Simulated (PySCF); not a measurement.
# Magnesium: the same states on changed settings

One table from this session's results is given with a row withheld; the runs are named, their logs left out.

The numbers are computed with PySCF 2.14.0 (unrestricted determinants in a Gaussian basis, no spin-orbit coupling in the energies), except any that are marked as measured or tabulated.

## What is computed

| Item | Value |
| --- | --- |
| Element | magnesium (Z = 12) |
| Basis | def2-TZVP (5s4p3d, 32 functions) |
| Hamiltonian | no relativity, point nucleus |
| State 1 | Mg⁺: [Ne] 3s1, 2S determinant |
| State 2 | Mg²⁺: [Ne], closed-shell 1S |
| Methods | UHF, TPSS, M06-L |

Outer shells as boxes (Hund's rule):

Mg+ [Ne] 3s1
```
[Ne] core
3s [↑ ]
```

Mg2+ [Ne]
```
[He] core
2s [↑↓]
2p [↑↓][↑↓][↑↓]
```

The sound run (def2-TZVP, the non-relativistic Hamiltonian (point nucleus), symmetry-adapted start, fine grid, valence correlation) gave:

```tsv
species	method	energy (hartree)
Mg⁺	UHF	-199.36368
Mg⁺	TPSS	-199.80366
Mg⁺	M06-L	-199.77710
Mg²⁺	UHF	-198.82301
Mg²⁺	TPSS	-199.25026
Mg²⁺	M06-L	-199.25219
```

The runs were made by one driver on top of PySCF. The scripts below sum up each run's settings (the driver also hands on starting orbitals that pick excited configurations, and frozen orbitals as a list rather than a count), and the logs come from the driver's own runs.

The first run:

The driver's launch:

```bash
$ OMP_NUM_THREADS=1 python atomrun2.py TASK.json OUT
```

The input, input.py:

```python
from pyscf import gto, scf, dft, mp, cc
import basis_set_exchange as bse
mol = gto.M(atom="Mg 0 0 0", charge=1, spin=1, symmetry="D2h",
            basis=gto.basis.parse(bse.get_basis("def2-TZVP", elements=["Mg"], fmt="nwchem", header=False)))
mf = scf.UHF(mol)
mf.irrep_nelec = {'Ag': (3, 2), 'B1u': (1, 1), 'B2u': (1, 1), 'B3u': (1, 1)}
mf.init_guess = "1e"
mf.max_cycle = 50
mf.kernel()
```

Among the steps run: Changed run, Mg⁺: the ladder of methods; Changed run, Mg²⁺, method by method.

One of the session's tables, all rows but one given; the rest of the session is left out.

Ionisation energy of Mg⁺:

| method | sound run (eV) |
| --- | --- |
| UHF | 14.712 |
| TPSS | 15.059 |
| M06-L | ? |
| MP2 | 14.712 |
| SCS-MP2 | 14.712 |
| CCSD | 14.712 |
| CCSD(T) | 14.712 |
| CCSDT | 14.712 |
| FCI | 14.712 |

**Question.** Estimate the row for M06-L.

**Answer.** sound run (eV): 14.284. In the column «sound run (eV)» it is the lowest.

Time and hardware: 12 of the runs behind this (PySCF) took 0.04 to 1.6 s of wall time each (median 0.23 s), on one thread of Arm Neoverse V2. The hosts were shared, so the times are rough. Work shared with other runs, such as the integrals, isn't counted.
